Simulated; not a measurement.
# YbSb2 (Cmcm): energies of magnetic orders

Which of a few magnetic orders of YbSb2 (Cmcm) is lowest at one geometry?

Computed with an electronic-structure code (DFT PBE, scalar-relativistic, plane waves, PAW, unless a step's input says otherwise).

## Step 1: The structure to begin with

It takes space group Cmcm (No. 63, orthorhombic). The conventional cell has a = 4.514 Å, b = 16.562 Å, c = 4.363 Å, α = 90.00°, β = 90.00°, γ = 90.00°. Yb (site symmetry m2m) has 10 Sb at 3.20 to 3.57 Å as nearest neighbours. Around Sb (site symmetry m2m) lie 2 Sb at 3.05 Å and 4 Yb at 3.20 Å. Around Sb (site symmetry m2m) lie 4 Sb at 3.14 Å and 4 Yb at 3.28 to 3.31 Å.

As a file:

```cif
data_structure
_symmetry_space_group_name_H-M 'P 1'
_symmetry_Int_Tables_number 1
_cell_length_a 8.5831
_cell_length_b 8.5831
_cell_length_c 4.3627
_cell_angle_alpha 90.000
_cell_angle_beta 90.000
_cell_angle_gamma 149.509
_cell_volume 163.07
loop_
_atom_site_label
_atom_site_type_symbol
_atom_site_fract_x
_atom_site_fract_y
_atom_site_fract_z
_atom_site_occupancy
Yb1 Yb 0.89710 0.10290 0.75000 1
Yb2 Yb 0.10290 0.89710 0.25000 1
Sb1 Sb 0.56447 0.43553 0.75000 1
Sb2 Sb 0.43553 0.56447 0.25000 1
Sb3 Sb 0.25317 0.74683 0.75000 1
Sb4 Sb 0.74683 0.25317 0.25000 1
```

An earlier run at PBE left this cell at 27.179 Å³/atom and 0.01 GPa (10×10×10 mesh).

## Step 2: Antiferromagnetic, in the cell as typed

Contents of input.yaml:

```yaml
crystal:
  lattice:
    - [2.2569491353, -8.2810435762, 0.0]
    - [2.2569491353, 8.2810435762, 0.0]
    - [0.0, 0.0, 4.3626511612]
  atoms:
    - { symbol: Yb, position: [0.8970996808, 0.1029003192, 0.75], spin: 1.0 }
    - { symbol: Yb, position: [0.1029003192, 0.8970996808, 0.25], spin: -1.0 }
    - { symbol: Sb, position: [0.5644716883, 0.4355283117, 0.75] }
    - { symbol: Sb, position: [0.4355283117, 0.5644716883, 0.25] }
    - { symbol: Sb, position: [0.2531701591, 0.7468298409, 0.75] }
    - { symbol: Sb, position: [0.7468298409, 0.2531701591, 0.25] }
basis:
  ecutwfc: 420
  ecutrho_ratio: 4
kpoints:
  mp_grid: { grid: [10, 10, 10] }
hamiltonian:
  xc: pbe
scf:
  occupations: { method: gaussian, width: 0.05 }
  lower_state_search: "off"
output:
  forces: true
  stress: true
  eigenvalues: true
  populations: true
magnetization:
  spin_polarized: true
```

Launch:

```console
dft run input.yaml --threads 8 --pin off --max-ram 22528MiB --backend cpu --events-out ev --progress --plain --runs-dir out
```

Log, shortened:

```text
Warning: RAYON_NUM_THREADS=8 ignored (pool sized by the plan → 8); use --threads N
Yb: projections on atomic orbitals take those of the free atom [Kr 4d10] 4f14 5s2 5p6 5d0 6s2, of charge +0.00 (hamiltonian.pseudopotentials.projection_atoms); the dataset's partial waves leave at most 1.5e-4 of an orbital's norm unspanned inside its sphere
[...]
Pseudopotentials: kind: paw
Pseudopotential: Yb, paw, valence charge 24, recommended cutoff 420 eV (normal), Yb.paw
Pseudopotential: Sb, paw, valence charge 15, recommended cutoff 420 eV (normal), Sb.paw
Functional definition: PBE
[...]
Crystal: 6 atoms, lattice volume = 163.075 Å³
Basis set: ecut = 420 eV, 3199 PW (Γ), exchange–correlation on 120×120×60 points (8 copies of the dense FFT grid, shifted against one another)
Bands: 66, of which v1, the nominal top of the filled ones, is band 54 counted from 1 (53 counted from 0)
Symmetry: 4 space group operations
Space group: Amm2 (ITA 38), of the structure as read, at distance tolerance 5.5e-5 Å
Magnetic group: BNS 63.460 (UNI 558), of the structure as read, at distance tolerance 5.5e-5 Å
k-points: 186 of 1000 (time reversal used)
[...]
Starting moments: Σ|m| = 2 μB on 2 of 6 sites
Starting magnetic order: antiferromagnet; an inversion exchanges its spin sublattices: spin-degenerate at every k-point
[...]
SCF iter   1: F=—  HF=-53531.703238 eV  |F-HF|=—  |Δ(HF+E_count)|=         —  Δρ=3.14e-2 (↑3.14e-2 ↓3.14e-2)  dr2=4.46e-1  dr2_m=1.37e0  M=-0.000 μB ∫|m|=0.356 μB  β_m=0.30  ethr=4.18e-4  ⟨swp⟩=2.5  Hψ=141333  notcnv=0
[...]
WARN: the starting moments were not kept: the SCF closed with an absolute magnetisation of 7.9e-6 μB, where they sum to 2 μB in size (2 sites). That is at most 0.1 of that sum. Measured as dr2_m measures the in/out step, that magnetisation stands 3.2e-11 eV from none, at or under the [...]
SCF converged after 22 iterations
Magnetization: -0.0000 μB (54.0000 up, 54.0000 down)
Absolute magnetization: 0.0000 μB (∫|ρ↑−ρ↓|, with the PAW one-centre terms)
Spin contamination: 0.0000 ħ² per cell (⟨S²⟩ above its minimum at these occupations)
Per-site moments (μB) at R_I (Å): [(-2.856936516392264e-6, 1.321100394201633), (-1.7574482432976127e-6, 1.321100394201633), (-5.3061802855898535e-8, 1.2592299247421295), (4.3222965161657223e-7, 1.2592299247421295), (1.1976099343192599e-7, 1.2954751185712408), (-2.357985788663099e-7, [...]
Free energy (F): -53531.852326 eV
[...]
E sigma→0 (E₀):  -53531.850714 eV
Entropy (-TS):   -0.003223 eV (-0.537 meV/atom)
Fermi energy:    12.413333 eV
[...]
--- Forces (eV/Å), atoms counted from 1 ---
  atom   1  Yb     0.00000000     0.00035379     0.00000000
  atom   2  Yb     0.00000000    -0.00035144     0.00000000
  atom   3  Sb     0.00000000     0.00018214     0.00000000
  atom   4  Sb     0.00000000    -0.00018499     0.00000000
  atom   5  Sb     0.00000000     0.00254949     0.00000000
  atom   6  Sb     0.00000000    -0.00254816     0.00000000
[...]
--- Stress (GPa, compression-positive) ---
       -0.003126       0.000000       0.000000
        0.000000       0.021066       0.000000
        0.000000       0.000000       0.019918
  P = ⅓ Tr σ = 0.0126 GPa (0.126 kbar)
--- Band table (eV; the first three rows and the last of 372) ---
[...]
--- Löwdin populations: 6 sites ---
  site symbol       q [e]    m [muB]
     0     Yb     24.3486    -0.0000
     1     Yb     24.3486    -0.0000
     2     Sb     14.7387    -0.0000
     3     Sb     14.7387     0.0000
     4     Sb     14.8212     0.0000
     5     Sb     14.8211    -0.0000
  spilling = 0.001696 (of n_electrons = 108.000000)
```

It took 2.7 min on 8 threads of Arm Neoverse V1, shared host; peak memory 2.7 GiB.

In short: volume 27.179 Å³/atom, pressure 0.01 GPa, a metal on this mesh, no moment left.

In this order, neighbours among magnetic atoms: 2 of 4 parallel, 2 of 2 parallel (shell by shell, nearest first).

## Step 3: Ferromagnetic, larger cell

Contents of input.yaml:

```yaml
crystal:
  lattice:
    - [0.0, 0.0, 4.3626511612]
    - [4.5138982705, 0.0, 0.0]
    - [0.0, 16.5620871523, 0.0]
  atoms:
    - { symbol: Yb, position: [0.75, 0.5, -0.3970996808], spin: 1.0 }
    - { symbol: Yb, position: [0.25, 0.5, 0.3970996808], spin: 1.0 }
    - { symbol: Sb, position: [0.75, 0.5, -0.0644716883] }
    - { symbol: Sb, position: [0.25, 0.5, 0.0644716883] }
    - { symbol: Sb, position: [0.75, 0.5, 0.2468298409] }
    - { symbol: Sb, position: [0.25, 0.5, -0.2468298409] }
    - { symbol: Yb, position: [0.75, 1.0, 0.1029003192], spin: 1.0 }
    - { symbol: Yb, position: [0.25, 1.0, 0.8970996808], spin: 1.0 }
    - { symbol: Sb, position: [0.75, 1.0, 0.4355283117] }
    - { symbol: Sb, position: [0.25, 1.0, 0.5644716883] }
    - { symbol: Sb, position: [0.75, 1.0, 0.7468298409] }
    - { symbol: Sb, position: [0.25, 1.0, 0.2531701591] }
basis:
  ecutwfc: 420
  ecutrho_ratio: 4
kpoints:
  mp_grid: { grid: [8, 8, 2] }
hamiltonian:
  xc: pbe
scf:
  occupations: { method: gaussian, width: 0.05 }
  lower_state_search: "off"
output:
  forces: true
  stress: true
  eigenvalues: true
  populations: true
magnetization:
  spin_polarized: true
```

Launch:

```console
dft run input.yaml --threads 8 --pin off --max-ram 22528MiB --backend cpu --events-out ev --progress --plain --runs-dir out
```

Log, shortened:

```text
Warning: RAYON_NUM_THREADS=8 ignored (pool sized by the plan → 8); use --threads N
Yb: projections on atomic orbitals take those of the free atom [Kr 4d10] 4f14 5s2 5p6 5d0 6s2, of charge +0.00 (hamiltonian.pseudopotentials.projection_atoms); the dataset's partial waves leave at most 1.5e-4 of an orbital's norm unspanned inside its sphere
[...]
[... 4 set-up lines as earlier in the session ...]
[...]
Crystal: 12 atoms, lattice volume = 326.150 Å³
Basis set: ecut = 420 eV, 6415 PW (Γ), exchange–correlation on 60×64×240 points (8 copies of the dense FFT grid, shifted against one another)
Bands: 132, of which v1, the nominal top of the filled ones, is band 108 counted from 1 (107 counted from 0)
Symmetry: 16 space group operations
Space group: Cmcm (ITA 63), of the structure as read, at distance tolerance 6.9e-5 Å
[...]
WARN: the starting moments were not kept: the SCF closed with an absolute magnetisation of 2.4e-5 μB, where they sum to 4 μB in size (4 sites). That is at most 0.1 of that sum. Measured as dr2_m measures the in/out step, that magnetisation stands 6.7e-12 eV from none, at or under the [...]
  atom   2  Yb     0.00000000     0.00230759     0.00000000
  atom   3  Sb     0.00000000     0.01655536     0.00000000
  atom   4  Sb    -0.00000000    -0.01655536    -0.00000000
  atom   5  Sb     0.00000000     0.00002775    -0.00000000
  atom   6  Sb     0.00000000    -0.00002775    -0.00000000
  atom   7  Yb    -0.00000000    -0.00230759     0.00000000
  atom   8  Yb     0.00000000     0.00230759     0.00000000
[...]
--- Stress (GPa, compression-positive) ---
        0.088181       0.000000      -0.000000
        0.000000       0.105128       0.000000
       -0.000000       0.000000      -0.150137
  P = ⅓ Tr σ = 0.0144 GPa (0.144 kbar)
--- Band table (eV; the first three rows and the last of 100) ---
[...]
--- Löwdin populations: 12 sites ---
  site symbol       q [e]    m [muB]
     0     Yb     24.3498    -0.0000
     1     Yb     24.3498    -0.0000
     2     Sb     14.7393     0.0000
     3     Sb     14.7393     0.0000
     4     Sb     14.8192     0.0000
     5     Sb     14.8192     0.0000
     6     Yb     24.3498    -0.0000
     7     Yb     24.3498    -0.0000
     8     Sb     14.7393     0.0000
     9     Sb     14.7393     0.0000
    10     Sb     14.8192     0.0000
    11     Sb     14.8192     0.0000
  spilling = 0.001699 (of n_electrons = 216.000000)
```

Wall time 93 s (8 threads of Arm Neoverse V1, shared host); peak memory 3.8 GiB.

Read off: volume 27.179 Å³/atom, pressure 0.01 GPa, a metal on this mesh, no moment left.

## Step 4: Antiferromagnetic, propagation vector (1, 0, 0)

Edit input.yaml of step 3 so:

```diff
@@ -7,3 +7,3 @@
     - { symbol: Yb, position: [0.75, 0.5, -0.3970996808], spin: 1.0 }
-    - { symbol: Yb, position: [0.25, 0.5, 0.3970996808], spin: 1.0 }
+    - { symbol: Yb, position: [0.25, 0.5, 0.3970996808], spin: -1.0 }
     - { symbol: Sb, position: [0.75, 0.5, -0.0644716883] }
@@ -12,3 +12,3 @@
     - { symbol: Sb, position: [0.25, 0.5, -0.2468298409] }
-    - { symbol: Yb, position: [0.75, 1.0, 0.1029003192], spin: 1.0 }
+    - { symbol: Yb, position: [0.75, 1.0, 0.1029003192], spin: -1.0 }
     - { symbol: Yb, position: [0.25, 1.0, 0.8970996808], spin: 1.0 }
```

Launch:

```console
dft run input.yaml --threads 8 --pin off --max-ram 22528MiB --backend cpu --events-out ev --progress --plain --runs-dir out
```

Log, shortened:

```text
Warning: RAYON_NUM_THREADS=8 ignored (pool sized by the plan → 8); use --threads N
Yb: projections on atomic orbitals take those of the free atom [Kr 4d10] 4f14 5s2 5p6 5d0 6s2, of charge +0.00 (hamiltonian.pseudopotentials.projection_atoms); the dataset's partial waves leave at most 1.5e-4 of an orbital's norm unspanned inside its sphere
[...]
[... 4 set-up lines as earlier in the session ...]
[...]
Crystal: 12 atoms, lattice volume = 326.150 Å³
Basis set: ecut = 420 eV, 6415 PW (Γ), exchange–correlation on 60×64×240 points (8 copies of the dense FFT grid, shifted against one another)
Bands: 132, of which v1, the nominal top of the filled ones, is band 108 counted from 1 (107 counted from 0)
Symmetry: 8 space group operations
Space group: Pmmn (ITA 59), of the structure as read, at distance tolerance 6.9e-5 Å
[...]
WARN: the starting moments were not kept: the SCF closed with an absolute magnetisation of 1.2e-5 μB, where they sum to 4 μB in size (4 sites). That is at most 0.1 of that sum. Measured as dr2_m measures the in/out step, that magnetisation stands 2.1e-12 eV from none, at or under the [...]
  atom   2  Yb     0.00000000     0.00229461     0.00000000
  atom   3  Sb     0.00000000     0.01655483     0.00000000
  atom   4  Sb     0.00000000    -0.01655483     0.00000000
  atom   5  Sb     0.00000000     0.00002996     0.00000000
  atom   6  Sb     0.00000000    -0.00002996     0.00000000
  atom   7  Yb     0.00000000    -0.00229461     0.00000000
  atom   8  Yb     0.00000000     0.00229461     0.00000000
[...]
--- Stress (GPa, compression-positive) ---
        0.088145       0.000000       0.000000
        0.000000       0.105088       0.000000
        0.000000       0.000000      -0.150131
  P = ⅓ Tr σ = 0.0144 GPa (0.144 kbar)
--- Band table (eV; the first three rows and the last of 100) ---
[...]
--- Löwdin populations: 12 sites ---
  site symbol       q [e]    m [muB]
     0     Yb     24.3498     0.0000
     1     Yb     24.3498    -0.0000
     2     Sb     14.7393    -0.0000
     3     Sb     14.7393     0.0000
     4     Sb     14.8192     0.0000
     5     Sb     14.8192    -0.0000
     6     Yb     24.3498    -0.0000
     7     Yb     24.3498     0.0000
     8     Sb     14.7393     0.0000
     9     Sb     14.7393    -0.0000
    10     Sb     14.8192    -0.0000
    11     Sb     14.8192     0.0000
  spilling = 0.001699 (of n_electrons = 216.000000)
```

Run time: 54 s. Hardware: 8 threads of Arm Neoverse V1, shared host; peak memory 3.6 GiB.

This gives: volume 27.179 Å³/atom, pressure 0.01 GPa, metallic, no moment left.

In this order, neighbours among magnetic atoms: 2 of 4 parallel, 2 of 2 parallel (shell by shell, nearest first).

## Step 5: No spin polarisation

Contents of input.yaml:

```yaml
crystal:
  lattice:
    - [2.2569491353, -8.2810435762, 0.0]
    - [2.2569491353, 8.2810435762, 0.0]
    - [0.0, 0.0, 4.3626511612]
  atoms:
    - { symbol: Yb, position: [0.8970996808, 0.1029003192, 0.75] }
    - { symbol: Yb, position: [0.1029003192, 0.8970996808, 0.25] }
    - { symbol: Sb, position: [0.5644716883, 0.4355283117, 0.75] }
    - { symbol: Sb, position: [0.4355283117, 0.5644716883, 0.25] }
    - { symbol: Sb, position: [0.2531701591, 0.7468298409, 0.75] }
    - { symbol: Sb, position: [0.7468298409, 0.2531701591, 0.25] }
basis:
  ecutwfc: 420
  ecutrho_ratio: 4
kpoints:
  mp_grid: { grid: [10, 10, 10] }
hamiltonian:
  xc: pbe
scf:
  occupations: { method: gaussian, width: 0.05 }
output:
  forces: true
  stress: true
  eigenvalues: true
```

Launch:

```console
dft run input.yaml --threads 8 --pin off --max-ram 22528MiB --backend cpu --events-out ev --progress --plain --runs-dir out
```

Log, shortened:

```text
Warning: RAYON_NUM_THREADS=8 ignored (pool sized by the plan → 8); use --threads N
[...]
[... 4 set-up lines as earlier in the session ...]
[...]
Crystal: 6 atoms, lattice volume = 163.075 Å³
Basis set: ecut = 420 eV, 3199 PW (Γ), exchange–correlation on 120×120×60 points (8 copies of the dense FFT grid, shifted against one another)
Bands: 65, of which v1, the nominal top of the filled ones, is band 54 counted from 1 (53 counted from 0)
[... 1 set-up line as earlier in the session ...]
Space group: Cmcm (ITA 63), of the structure as read, at distance tolerance 5.5e-5 Å
k-points: 186 of 1000
[...]
SCF iter   1: F=—  HF=-53531.872189 eV  |F-HF|=—  |Δ(HF+E_count)|=         —  Δρ=8.83e-3  dr2=1.40e-1  ethr=1.77e-3  ⟨swp⟩=7.0  Hψ=48560  notcnv=0  defer=119
[...]
SCF iter   9: F=-53531.852326 eV  HF=-53531.852326 eV  |F-HF|=3.71e-8  |Δ(HF+E_count)|=   7.45e-8  Δρ=5.62e-6  dr2=6.90e-8  ethr=9.26e-11  ⟨swp⟩=11.3  Hψ=75457  notcnv=0
[...]
SCF converged after 9 iterations
Free energy (F): -53531.852326 eV
[...]
E sigma→0 (E₀):  -53531.850714 eV
Entropy (-TS):   -0.003223 eV (-0.537 meV/atom)
Fermi energy:    12.413322 eV
[...]
--- Forces (eV/Å), atoms counted from 1 ---
  atom   1  Yb     0.00000000     0.00039730     0.00000000
  atom   2  Yb     0.00000000    -0.00039730     0.00000000
  atom   3  Sb     0.00000000     0.00018302     0.00000000
  atom   4  Sb     0.00000000    -0.00018302     0.00000000
  atom   5  Sb     0.00000000     0.00253034     0.00000000
  atom   6  Sb     0.00000000    -0.00253034     0.00000000
[...]
--- Stress (GPa, compression-positive) ---
       -0.002913       0.000000       0.000000
        0.000000       0.021220       0.000000
        0.000000       0.000000       0.020080
  P = ⅓ Tr σ = 0.0128 GPa (0.128 kbar)
--- Band table (eV; the first three rows and the last of 186) ---
[...]
```

Run time: 21 s. Hardware: 8 threads of Arm Neoverse V1, shared host; peak memory 1.7 GiB.

Result: volume 27.179 Å³/atom, pressure 0.01 GPa, metallic.

## Step 6: The orders side by side

Orders of one name are numbered as they were run above.

```csv
order,above the lowest (meV/atom),largest moment (μB),pressure (GPa),gap on the mesh (eV),order kept
ferromagnetic,0.0,0.00,0.0,0.00,no
"antiferromagnetic, in the cell as typed",0.0,0.00,0.0,0.00,no
"antiferromagnetic, propagation vector (1, 0, 0)",0.0,0.00,0.0,0.00,no
no spin polarisation,0.0,0.00,0.0,0.00,yes
```

The first row is the run of the earlier session that started with parallel moments (-8921.9751 eV/atom). A larger cell is measured against the parallel state in that same cell where that was run, so that mesh errors cancel.

The work goes on in this order: no spin polarisation, the lowest.

## Step 7: Seeking zero pressure in the chosen order

Edit input.yaml of step 5 so:

```diff
@@ -25 +25,5 @@
   eigenvalues: true
+relax:
+  f_tol: 0.01
+  max_steps: 30
+  cell: { stress_tol: 0.05 }
```

Launch:

```console
dft run input.yaml --threads 8 --pin off --max-ram 22528MiB --backend cpu --events-out ev --progress --plain --runs-dir out
```

Log, shortened:

```text
Warning: RAYON_NUM_THREADS=8 ignored (pool sized by the plan → 8); use --threads N
[...]
[... 4 set-up lines as earlier in the session ...]
[...]
Crystal: 6 atoms, lattice volume = 163.075 Å³
Basis set: ecut = 420 eV, 3199 PW (Γ), exchange–correlation on 120×120×60 points (8 copies of the dense FFT grid, shifted against one another)
Bands: 65, of which v1, the nominal top of the filled ones, is band 54 counted from 1 (53 counted from 0)
[... 2 set-up lines as earlier in the session ...]
k-points: 186 of 1000
[...]
        0.000000       0.021038       0.000000
        0.000000       0.000000       0.019904
  P = ⅓ Tr σ = 0.0126 GPa (0.126 kbar)
--- Band table (eV; the first three rows and the last of 186) ---
[...]
--- Relaxed structure (1 steps of the walk, 1 accepted, 1 SCFs on fresh bases) ---
  F+E_penalty+E_count = -53531.85232570 eV   max|allowed force component| = 2.550e-3 eV/Å   (the final SCF, on the basis selected at the relaxed cell)
  cell:  # Å, volume = 163.0750 Å³
    - [2.2569491353, -8.2810435762, 0.0]
    - [2.2569491353, 8.2810435762, 0.0]
    - [0.0, 0.0, 4.3626511612]
  atoms:
    - { symbol: Yb, position: [0.8970996807999999, 0.10290031920000009, 0.75] }
    - { symbol: Yb, position: [0.10290031920000009, 0.8970996807999999, 0.24999999999999997] }
    - { symbol: Sb, position: [0.5644716883, 0.43552831169999995, 0.75] }
    - { symbol: Sb, position: [0.43552831169999995, 0.5644716883, 0.24999999999999997] }
    - { symbol: Sb, position: [0.25317015910000007, 0.7468298408999999, 0.75] }
    - { symbol: Sb, position: [0.7468298408999999, 0.25317015910000007, 0.24999999999999997] }
```

Run time: 46 s. Hardware: 8 threads of Arm Neoverse V1, shared host; peak memory 1.8 GiB.

How the relaxation went:

```csv
step,energy from step 1 (meV/atom),largest force component (eV/Å),pressure (GPa),volume (Å³/atom)
1,0.0,0.003,0.01,27.179
2,0.0,0.003,0.01,27.179
```

Step 1 is the start. Step 2 repeats the geometry before it on a plane-wave basis chosen anew for the final cell, which leaves the energy as it was.

Read off: volume 27.179 Å³/atom, pressure 0.01 GPa, metallic.

## Step 8: What came out

| quantity | value |
| --- | --- |
| orders tried | 4 |
| lowest | no spin polarisation |
| largest moment there | 0.00 μB |
| volume in the chosen order | 27.18 Å³/atom at 0.01 GPa |

**Reading.** Of the orders that kept their pattern, the lowest is: no spin polarisation. Where the order wasn't kept, moments died or turned during the run, so that row belongs to another state than the one started. Only these orders were tried, at zero temperature; the one found in experiment may not be among them. A run loses the moments it was seeded with; other starts can end magnetic. Spin–orbit coupling is left out, though the cell holds Yb; it can open a gap where p bands cross. No U acts on the 4f shell, so its levels can lie too near the Fermi level. Spin–orbit coupling is left out, though the cell holds Yb; it splits the 4f levels.
